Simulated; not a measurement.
**FeP4: a trial structure relaxed**

Aim: relax FeP4 from this start, structure listed in a database for this formula (C2/c, No. 15), and see where it ends.

Method: DFT PBE, scalar-relativistic, plane waves, PAW.

### 1 The structure to begin with

The structure is monoclinic, space group C2/c (No. 15). Conventional cell: a = 5.036 Å, b = 10.362 Å, c = 11.049 Å, α = 90.00°, β = 91.20°, γ = 90.00°. Fe (site symmetry 2) has 6 P at 2.18 to 2.26 Å as nearest neighbours. Fe (site symmetry -1) has 6 P at 2.20 to 2.32 Å as nearest neighbours. Around P (site symmetry 1) lie 3 P at 2.19 to 2.28 Å and 1 Fe at 2.20 Å. Around P (site symmetry 1) lie 2 P at 2.19 to 2.25 Å and 2 Fe at 2.23 to 2.25 Å. P (site symmetry 1) has 3 P at 2.17 to 2.24 Å and 1 Fe at 2.18 Å as nearest neighbours. P (site symmetry 1) is surrounded by 2 P at 2.24 to 2.25 Å and 2 Fe at 2.26 to 2.32 Å.

As a file:

```
CELL_PARAMETERS angstrom
2.51782 -5.18100 0.00000
2.51782 5.18100 0.00000
-0.23196 0.00000 11.04649
ATOMIC_POSITIONS crystal
Fe 0.07553 0.92447 0.75000
Fe 0.92447 0.07553 0.25000
Fe 0.00000 0.50000 0.50000
Fe 0.50000 0.00000 0.00000
P 0.54228 0.33612 0.47588
P 0.33612 0.54228 0.97588
P 0.86756 0.05325 0.45025
P 0.94675 0.13244 0.04975
P 0.45772 0.66388 0.52412
P 0.37196 0.22663 0.28395
P 0.22663 0.37196 0.78395
P 0.05325 0.86756 0.95025
P 0.53148 0.06697 0.79240
P 0.62804 0.77337 0.71605
P 0.66388 0.45772 0.02412
P 0.77337 0.62804 0.21605
P 0.06697 0.53148 0.29240
P 0.13244 0.94675 0.54975
P 0.93303 0.46852 0.70760
P 0.46852 0.93303 0.20760
```

### 2 Probe: one point at the start

Contents of input.yaml:

```yaml
crystal:
  lattice:
    - [2.517819669, -5.18099869, 0.0]
    - [2.517819669, 5.18099869, 0.0]
    - [-0.2319634637, 0.0, 11.046487901]
  atoms:
    - { symbol: Fe, position: [0.07553291, 0.92446709, 0.75], spin: 4.0 }
    - { symbol: Fe, position: [0.92446709, 0.07553291, 0.25], spin: 4.0 }
    - { symbol: Fe, position: [0.0, 0.5, 0.5], spin: 4.0 }
    - { symbol: Fe, position: [0.5, 0.0, 0.0], spin: 4.0 }
    - { symbol: P, position: [0.54228087, 0.33611887, 0.47588064] }
    - { symbol: P, position: [0.33611887, 0.54228087, 0.97588064] }
    - { symbol: P, position: [0.86756044, 0.05324729, 0.45025497] }
    - { symbol: P, position: [0.94675271, 0.13243956, 0.04974503] }
    - { symbol: P, position: [0.45771913, 0.66388113, 0.52411936] }
    - { symbol: P, position: [0.37195843, 0.22663401, 0.28394919] }
    - { symbol: P, position: [0.22663401, 0.37195843, 0.78394919] }
    - { symbol: P, position: [0.05324729, 0.86756044, 0.95025497] }
    - { symbol: P, position: [0.53147831, 0.0669742, 0.79240384] }
    - { symbol: P, position: [0.62804157, 0.77336599, 0.71605081] }
    - { symbol: P, position: [0.66388113, 0.45771913, 0.02411936] }
    - { symbol: P, position: [0.77336599, 0.62804157, 0.21605081] }
    - { symbol: P, position: [0.0669742, 0.53147831, 0.29240384] }
    - { symbol: P, position: [0.13243956, 0.94675271, 0.54974503] }
    - { symbol: P, position: [0.9330258, 0.46852169, 0.70759616] }
    - { symbol: P, position: [0.46852169, 0.9330258, 0.20759616] }
basis:
  ecutwfc: 420
kpoints:
  mp_grid: { grid: [4, 4, 2] }
hamiltonian:
  xc: pbe
scf:
  occupations: { method: gaussian, width: 0.1 }
  lower_state_search: "off"
output:
  forces: true
  stress: true
  eigenvalues: true
  populations: true
magnetization:
  spin_polarized: true
```

Run with:

```sh
$ dft run input.yaml --threads 4 --pin off --max-ram 10240MiB --backend cpu --events-out ev --progress --plain --runs-dir out
```

The program printed (excerpt; [...] marks lines left out):

```text
[...]
SCF converged after 17 iterations
Magnetization: -0.0000 μB (72.0000 up, 72.0000 down)
Absolute magnetization: 0.0000 μB (∫|ρ↑−ρ↓|, with the PAW one-centre terms)
Spin contamination: 0.0000 ħ² per cell (⟨S²⟩ above its minimum at these occupations)
[...]
Free energy (F): -30020.860447 eV
[...]
E sigma→0 (E₀):  -30020.860447 eV
Fermi energy:    11.699776 eV
[...]
--- Forces (eV/Å), atoms counted from 1 ---
  atom   1  Fe     0.00000000    -0.01916317    -0.00000000
  atom   2  Fe    -0.00000000     0.01916317     0.00000000
  atom   3  Fe    -0.00000000    -0.00000000     0.00000000
  atom   4  Fe     0.00000000    -0.00000000    -0.00000000
  atom   5  P      0.19528312    -0.11200902     0.02985797
  atom   6  P      0.19528312     0.11200902     0.02985797
  atom   7  P      0.18810984     0.10581248    -0.11345901
  atom   8  P     -0.18810984     0.10581248     0.11345901
[...]
--- Stress (GPa, compression-positive) ---
        2.716765      -0.000000       0.206355
       -0.000000       2.635514       0.000000
        0.206355       0.000000       2.172905
  P = ⅓ Tr σ = 2.5084 GPa (25.084 kbar)
--- Band table (eV; the first three rows and the last of 28) ---
[...]
--- Löwdin populations: 20 sites ---
  site symbol       q [e]    m [muB]
     0     Fe     15.8901    -0.0000
     1     Fe     15.8901    -0.0000
     2     Fe     15.8625    -0.0000
     3     Fe     15.8625    -0.0000
     4      P      4.8413     0.0000
     5      P      4.8413     0.0000
     6      P      4.9557     0.0000
     7      P      4.9557     0.0000
     8      P      4.8413     0.0000
     9      P      4.8302     0.0000
    10      P      4.8302     0.0000
    11      P      4.9557     0.0000
    12      P      4.9592     0.0000
    13      P      4.8302     0.0000
    14      P      4.8413     0.0000
    15      P      4.8302     0.0000
    16      P      4.9592     0.0000
    17      P      4.9557     0.0000
    18      P      4.9592     0.0000
    19      P      4.9592     0.0000
  spilling = 0.014923 (of n_electrons = 144.000000)
```

It took 24 s on 4 threads of Intel Xeon Platinum 8375C at 2.90GHz (Ice Lake), shared host; peak memory 1.3 GiB.

Site by site:

```
atom  Löwdin electrons
 Fe1             15.89
 Fe2             15.89
 Fe3             15.86
 Fe4             15.86
  P5              4.84
  P6              4.84
  P7              4.96
  P8              4.96
  P9              4.84
 P10              4.83
 P11              4.83
 P12              4.96
 P13              4.96
 P14              4.83
 P15              4.84
 P16              4.83
 P17              4.96
 P18              4.96
 P19              4.96
 P20              4.96
```

The Löwdin counts miss 2.15 of the 144 electrons, which the atomic orbitals do not span, so they are no charges.

From the probe: pressure 2.5 GPa, largest force 0.26 eV/Å, gap on this mesh 0.83 eV. The gap decides the next run's mesh: 6×6×4 points and a smearing of 0.02 eV.

### 3 The relaxation

input.yaml: that of step 2 with these lines changed.

```diff
@@ -6,6 +6,6 @@
   atoms:
-    - { symbol: Fe, position: [0.07553291, 0.92446709, 0.75], spin: 4.0 }
-    - { symbol: Fe, position: [0.92446709, 0.07553291, 0.25], spin: 4.0 }
-    - { symbol: Fe, position: [0.0, 0.5, 0.5], spin: 4.0 }
-    - { symbol: Fe, position: [0.5, 0.0, 0.0], spin: 4.0 }
+    - { symbol: Fe, position: [0.07553291, 0.92446709, 0.75] }
+    - { symbol: Fe, position: [0.92446709, 0.07553291, 0.25] }
+    - { symbol: Fe, position: [0.0, 0.5, 0.5] }
+    - { symbol: Fe, position: [0.5, 0.0, 0.0] }
     - { symbol: P, position: [0.54228087, 0.33611887, 0.47588064] }
@@ -29,3 +29,3 @@
 kpoints:
-  mp_grid: { grid: [4, 4, 2] }
+  mp_grid: { grid: [6, 6, 4] }
 hamiltonian:
@@ -33,4 +33,3 @@
 scf:
-  occupations: { method: gaussian, width: 0.1 }
-  lower_state_search: "off"
+  occupations: { method: gaussian, width: 0.02 }
 output:
@@ -39,4 +38,6 @@
   eigenvalues: true
-  populations: true
-magnetization:
-  spin_polarized: true
+relax:
+  adjacent_minimum: "off"
+  f_tol: 0.01
+  max_steps: 80
+  cell: { stress_tol: 0.05 }
```

Run with:

```sh
$ dft run input.yaml --threads 4 --pin off --max-ram 10240MiB --backend cpu --events-out ev --progress --plain --runs-dir out
```

The program printed:

```text
Warning: RAYON_NUM_THREADS=4 ignored (pool sized by the plan → 4); use --threads N
Engine: dft, x86_64-unknown-linux-gnu
Pseudopotentials: kind: paw
Pseudopotential: Fe, paw, valence charge 16, recommended cutoff 420 eV (normal), Fe.paw
Pseudopotential: P, paw, valence charge 5, recommended cutoff 420 eV (normal), P.paw
Functional definition: PBE
  parameter kappa = 0.804
  parameter beta = 0.06672455060314922
  exchange = pbe_x(kappa = kappa, mu = beta*pi^2/3)
  correlation = pbe_c(beta = beta)
Crystal: 20 atoms, lattice volume = 288.199 Å³
Basis set: ecut = 420 eV, 5683 PW (Γ), exchange–correlation on 80×80×150 points (8 copies of the dense FFT grid, shifted against one another)
Bands: 92, of which v1, the nominal top of the filled ones, is band 72 counted from 1 (71 counted from 0)
Symmetry: 4 space group operations
Space group: C2/c (ITA 15), of the structure as read, at distance tolerance 6.6e-5 Å
k-points: 47 of 144
Non-local potential: Fe, projectors of the file, l = 0: 3, l = 1: 2, l = 2: 3, l = 3: 1
Non-local potential: P, projectors of the file, l = 0: 2, l = 1: 2, l = 2: 2
PAW form: soft (Blöchl's): semilocal exchange-correlation on the pseudo side does not see the compensation charge
PAW one-centre angular grid: Fe, 590 points (default); XC on 64 Gauss nodes
PAW one-centre angular grid: P, 110 points (default); XC on 64 Gauss nodes
Initial density: superposition of atomic densities (neutral atoms: chi_scale 0, normalization atom), corrected by the library's trained network
Initial wavefunctions: pseudopotential atomic-orbital guess
Functional: x = pbe(κ = 0.804, μ = 0.2195149727645171), c = pbe(β = 0.06672455060314922)
SCF iter   1: F=—  HF=-30020.888668 eV  |F-HF|=—  |Δ(HF+E_count)|=         —  Δρ=8.65e-3  dr2=1.43e-1  ethr=1.77e-3  ⟨swp⟩=7.9  Hψ=20629  notcnv=0  defer=62
preconditioner: auto → Resta (q_TF=auto, 2.430 Å⁻¹)  ε∞=9.3  [insulator: Δε(μ)=0.826 eV  Ē_g=8.050 eV  σ=0.020 eV  W_gap=1.00  n_scr=64 (ndim 8)  ℏωp=23.1 eV  f_vac=0.000  D(μ)=0.00/eV (n_scr^D=0)  ε∞_Penn≈9.3]
SCF iter   2: F=—  HF=-30020.872206 eV  |F-HF|=—  |Δ(HF+E_count)|=   1.65e-2  Δρ=3.52e-3  dr2=2.63e-2  ethr=9.91e-5  ⟨swp⟩=2.5  Hψ=6536  notcnv=0  defer=615
SCF iter   3: F=—  HF=-30020.868943 eV  |F-HF|=—  |Δ(HF+E_count)|=   3.26e-3  Δρ=9.74e-4  dr2=2.54e-3  ethr=1.82e-5  ⟨swp⟩=2.6  Hψ=6135  notcnv=0  defer=615
SCF iter   4: F=—  HF=-30020.868843 eV  |F-HF|=—  |Δ(HF+E_count)|=   1.00e-4  Δρ=1.75e-4  dr2=1.19e-4  ethr=1.76e-6  ⟨swp⟩=2.0  Hψ=5811  notcnv=0  defer=615
SCF iter   5: F=—  HF=-30020.868843 eV  |F-HF|=—  |Δ(HF+E_count)|=   1.24e-7  Δρ=5.20e-5  dr2=7.88e-6  ethr=8.29e-8  ⟨swp⟩=2.3  Hψ=5864  notcnv=0  defer=615
SCF iter   6: F=—  HF=-30020.868792 eV  |F-HF|=—  |Δ(HF+E_count)|=   5.01e-5  Δρ=2.34e-5  dr2=1.80e-6  ethr=5.48e-9  ⟨swp⟩=2.0  Hψ=6520  notcnv=0  defer=615
SCF iter   7: F=—  HF=-30020.868792 eV  |F-HF|=—  |Δ(HF+E_count)|=   4.66e-8  Δρ=8.22e-6  dr2=1.75e-7  ethr=1.25e-9  ⟨swp⟩=2.0  Hψ=4525  notcnv=0  defer=615
SCF iter   8: F=-30020.868792 eV  HF=-30020.868792 eV  |F-HF|=3.62e-9  |Δ(HF+E_count)|=   9.71e-9  Δρ=1.44e-6  dr2=7.34e-9  ethr=6.94e-11  ⟨swp⟩=11.8  Hψ=21451  notcnv=0
SCF 1 converged in 8 iterations: F = -30020.868792 eV  dr2 = 7.34e-9
relax step   1: F+E_penalty+E_count = -30020.86879238 eV  Δ(F+E_penalty+E_count) = +0.000e0 eV  max|allowed force component| = 2.039e-1 eV/Å  Δτ_max = 0.0000 Å  P = +2.502 GPa  Ω = 288.199 Å³  (8 SCF iters, dr2 threshold 1.00e-7 eV, accepted)
[... 13 lines left out ...]
relax step   2: F+E_penalty+E_count = -30020.91233751 eV  Δ(F+E_penalty+E_count) = -4.355e-2 eV  max|allowed force component| = 8.290e-2 eV/Å  Δτ_max = 0.0095 Å  P = +0.866 GPa  Ω = 291.266 Å³  energy of the carried Pulay correction = -8.146e-4 eV  (6 SCF iters, dr2 threshold 2.00e-6 eV, accepted)
[... 12 lines left out ...]
relax step   3: F+E_penalty+E_count = -30020.92111380 eV  Δ(F+E_penalty+E_count) = -8.776e-3 eV  max|allowed force component| = 2.484e-2 eV/Å  Δτ_max = 0.0078 Å  P = -0.079 GPa  Ω = 293.060 Å³  energy of the carried Pulay correction = -1.287e-3 eV  (6 SCF iters, dr2 threshold 2.00e-6 eV, accepted)
[... 12 lines left out ...]
relax step   4: F+E_penalty+E_count = -30020.92144696 eV  Δ(F+E_penalty+E_count) = -3.332e-4 eV  max|allowed force component| = 1.259e-2 eV/Å  Δτ_max = 0.0018 Å  P = -0.021 GPa  Ω = 292.950 Å³  energy of the carried Pulay correction = -1.258e-3 eV  (6 SCF iters, dr2 threshold 1.17e-7 eV, accepted)
[... 11 lines left out ...]
relax step   5: F+E_penalty+E_count = -30020.92149551 eV  Δ(F+E_penalty+E_count) = -4.855e-5 eV  max|allowed force component| = 1.525e-3 eV/Å  Δτ_max = 0.0009 Å  P = -0.000 GPa  Ω = 292.911 Å³  energy of the carried Pulay correction = -1.248e-3 eV  (6 SCF iters, dr2 threshold 9.91e-9 eV, accepted)
[... 10 lines left out ...]
relax step   6: F+E_penalty+E_count = -30020.92287034 eV  Δ(F+E_penalty+E_count) = -1.375e-3 eV  max|allowed force component| = 1.465e-3 eV/Å  Δτ_max = 0.0000 Å  P = +0.009 GPa  Ω = 292.911 Å³  stress off target by 1.47e-2 GPa  SCF on the basis re-selected at this cell (its energy is not comparable with the rows above)  (6 SCF iters)
basis re-selected at this cell: Δ(F+E_penalty+E_count) = -1.375e-3 eV, ΔP = +0.009 GPa vs the last step (what re-selecting the basis moved, of the pressure what is left beyond the Pulay correction that the steps carried, after the strain that the cell walked since its last selection, with what the two solves' SCF thresholds leave and, on support functions, any second-order correction that the steps lacked; it is no measure of the basis error at this ecutwfc). This SCF's stress stands 1.47e-2 GPa from its target on what of the cell is left free (relax.cell.stress_tol is 5.00e-2 GPa) and its largest allowed force component is 1.46e-3 eV/Å (relax.f_tol is 1.00e-2 eV/Å): within both
SCF converged after 6 iterations
Free energy (F): -30020.922870 eV
Harris-Foulkes:  -30020.922870 eV  (|F-HF|=1.09e-11)
Internal energy: -30020.922870 eV  (E = F + TS)
E sigma→0 (E₀):  -30020.922870 eV
Fermi energy:    11.391724 eV
--- Per-component energies (eV) ---
  E_band       = -958.926658
  E_kinetic    = 2583.723312
  E_local      = -14438.711555  (includes V_loc(G=0)·N_el)
  E_nonlocal   = 1377.612471
  E_hartree    = 6211.158364
  E_xc         = -1477.622846
  E_vxc        = -1610.126579  (∫ρ·V_xc dr)
  E_paw        = -14560.202313  (= ΣΔE_a)
  E_vpaw       = -1293.744740  (= ΣTr[D̂ρ^β])
  E_aug_tail   = 0.003402  (compensation charges beyond the density's cutoff)
  E_ewald      = -9716.883707
  E_smearing   = -0.000000  (= −TS)
  E_closure    = 0.000000  (closes the sum)
  Σ components = -30020.922870   (vs F -30020.922870, Δ=0.00e0)
--- Forces (eV/Å), atoms counted from 1 ---
  atom   1  Fe     0.00000000    -0.00146482     0.00000000
  atom   2  Fe     0.00000000     0.00146482     0.00000000
  atom   3  Fe     0.00000000     0.00000000     0.00000000
  atom   4  Fe     0.00000000     0.00000000    -0.00000000
  atom   5  P     -0.00023101    -0.00007747    -0.00079347
  atom   6  P     -0.00023101     0.00007747    -0.00079347
  atom   7  P     -0.00021270    -0.00060151    -0.00074405
  atom   8  P      0.00021270    -0.00060151     0.00074405
  atom   9  P      0.00023101     0.00007747     0.00079347
  atom  10  P     -0.00012592     0.00058688    -0.00001196
  atom  11  P     -0.00012592    -0.00058688    -0.00001196
  atom  12  P     -0.00021270     0.00060151    -0.00074405
  atom  13  P      0.00023541     0.00109208    -0.00118704
  atom  14  P      0.00012592    -0.00058688     0.00001196
  atom  15  P      0.00023101    -0.00007747     0.00079347
  atom  16  P      0.00012592     0.00058688     0.00001196
  atom  17  P      0.00023541    -0.00109208    -0.00118704
  atom  18  P      0.00021270     0.00060151     0.00074405
  atom  19  P     -0.00023541     0.00109208     0.00118704
  atom  20  P     -0.00023541    -0.00109208     0.00118704
  max |Σ_I F_I| component: 0.00e0 eV/Å
--- Stress (GPa, compression-positive) ---
        0.012048       0.000000       0.003450
        0.000000       0.014741       0.000000
        0.003450       0.000000       0.000543
  P = ⅓ Tr σ = 0.0091 GPa (0.091 kbar)
--- Band table (eV; the first three rows and the last of 47) ---
  k-point 0: bands = ["-75.4188", "-75.4188", "-75.3965", "-75.3965", "-41.6451", "-41.6451", "-41.5400", "-41.5399", "-41.5324", "-41.5323", "-41.4904", "-41.4904", "-41.4228", "-41.4228", "-41.4121", "-41.4121", "-4.5011", "-3.6018", "-3.5651", "-1.9601", "-0.5763", "-0.4947", "-0.1473", "0.5249", "0.9905", "1.1977", "1.2193", "1.2731", "1.3797", "2.8328", "2.8911", "3.8303", "4.0107", "4.1020", "4.3234", "4.3363", "5.1142", "5.2903", "5.4961", "5.6769", "5.8799", "6.2032", "6.4170", "6.6764", "6.7108", "6.7347", "7.1348", "7.3585", "7.4536", "7.4575", "7.6913", "8.1152", "8.1472", "8.1998", "8.2397", "8.2536", "8.4127", "8.6710", "8.7878", "8.8719", "9.4555", "9.5186", "10.2043", "10.2910", "10.4058", "10.4380", "10.5267", "10.5600", "10.6187", "10.6635", "10.7304", "10.9376", "12.1574", "12.4827", "13.1202", "13.3662", "13.4145", "13.6670", "13.7742", "13.8120", "13.8736", "13.9402", "14.1760", "14.2672", "14.3622", "14.3767", "14.4303", "14.9620", "15.0686", "15.2180", "15.3036", "15.3730"]
[... 3 lines left out ...]
--- Relaxed structure (5 steps of the walk, 5 accepted, 1 SCFs on fresh bases) ---
  F+E_penalty+E_count = -30020.92287034 eV   max|allowed force component| = 1.465e-3 eV/Å   (the final SCF, on the basis selected at the relaxed cell)
  cell:  # Å, volume = 292.9110 Å³
    - [2.5307241048013553, -5.209405163752893, 0.005736368496696516]
    - [2.5307241048013553, 5.209405163752893, 0.00573636849669653]
    - [-0.2079850317605762, 1.3763036319879873e-17, 11.108471106241696]
  atoms:
    - { symbol: Fe, position: [0.07533918669586258, 0.9246608133041375, 0.7500000000000002] }
    - { symbol: Fe, position: [0.9246608133041375, 0.07533918669586256, 0.25000000000000006] }
    - { symbol: Fe, position: [1.3877787807814457e-17, 0.5, 0.5] }
    - { symbol: Fe, position: [0.5, 1.574973062124646e-17, 5.421010862427522e-20] }
    - { symbol: P, position: [0.5433550731259125, 0.33656997451886767, 0.4758916653308861] }
    - { symbol: P, position: [0.3365699745188677, 0.5433550731259124, 0.975891665330886] }
    - { symbol: P, position: [0.8687260604365149, 0.05522298062847174, 0.44980626564023624] }
    - { symbol: P, position: [0.9447770193715281, 0.13127393956348485, 0.05019373435976371] }
    - { symbol: P, position: [0.45664492687408775, 0.6634300254811325, 0.524108334669114] }
    - { symbol: P, position: [0.37107029077189035, 0.22535024756110655, 0.2839473492409057] }
    - { symbol: P, position: [0.22535024756110653, 0.37107029077189035, 0.7839473492409055] }
    - { symbol: P, position: [0.05522298062847185, 0.868726060436515, 0.9498062656402364] }
    - { symbol: P, position: [0.5293670154029049, 0.06689616061165349, 0.7933323602461598] }
    - { symbol: P, position: [0.6289297092281098, 0.7746497524388934, 0.7160526507590944] }
    - { symbol: P, position: [0.6634300254811324, 0.45664492687408764, 0.02410833466911403] }
    - { symbol: P, position: [0.7746497524388936, 0.6289297092281099, 0.21605265075909433] }
    - { symbol: P, position: [0.06689616061165349, 0.5293670154029049, 0.29333236024615994] }
    - { symbol: P, position: [0.13127393956348496, 0.9447770193715282, 0.5501937343597638] }
    - { symbol: P, position: [0.9331038393883464, 0.47063298459709496, 0.7066676397538403] }
    - { symbol: P, position: [0.47063298459709496, 0.9331038393883464, 0.20666763975384017] }
```

Run time: 1.9 min. Hardware: 4 threads of Intel Xeon Platinum 8375C at 2.90GHz (Ice Lake), shared host; peak memory 1.6 GiB.

Relaxation path:

| step | energy from step 1 (eV/cell) | largest force component (eV/Å) | pressure (GPa) | volume (Å³) |
| --- | --- | --- | --- | --- |
| 1 | 0.0000 | 0.2039 | 2.50 | 288.20 |
| 2 | -0.0435 | 0.0829 | 0.87 | 291.27 |
| 3 | -0.0523 | 0.0248 | -0.08 | 293.06 |
| 4 | -0.0527 | 0.0126 | -0.02 | 292.95 |
| 5 | -0.0527 | 0.0015 | 0.00 | 292.91 |
| 6 | -0.0541 | 0.0015 | 0.01 | 292.91 |

Step 1 is the start. Step 6 repeats the geometry before it on a plane-wave basis chosen anew for that cell, so its energy need not be comparable with the rows above.

Lengths and angles in the start's conventional setting:

|  | before | after | change |
| --- | --- | --- | --- |
| a (Å) | 5.036 | 5.061 | +0.5 % |
| b (Å) | 10.362 | 10.419 | +0.5 % |
| c (Å) | 11.049 | 11.110 | +0.6 % |
| β (°) | 91.20 | 90.94 | -0.3 % |
| volume (Å³/atom) | 14.41 | 14.65 | +1.6 % |
| shortest distance (Å) | 2.171 | 2.188 | +0.8 % |
| space group (0.01 Å) | C2/c | C2/c | same |

Forces and stress were held to the start's 4 operations: a distortion of lower symmetry was not tested.

### 4 Results

Formation energies count from the elements, computed with the same settings in runs not shown here.

| quantity | value |
| --- | --- |
| cell (conventional) | a = 5.061 Å, b = 10.419 Å, c = 11.110 Å, α = 90.00°, β = 90.94°, γ = 90.00° |
| space group | C2/c (No. 15) |
| volume | 14.65 Å³/atom |
| gap on the mesh | 0.80 eV |
| formation energy from the elements | -0.410 eV/atom |

What this shows: The space group stayed C2/c, and from the first guess the volume went from 14.41 to 14.65 Å³/atom. With -0.41 eV/atom it lies under the elements, which doesn't yet make it stable against other compounds of them.

The gaps are Kohn-Sham values of a semilocal functional, not quasiparticle or optical gaps. Such gaps usually fall short of the measured ones.
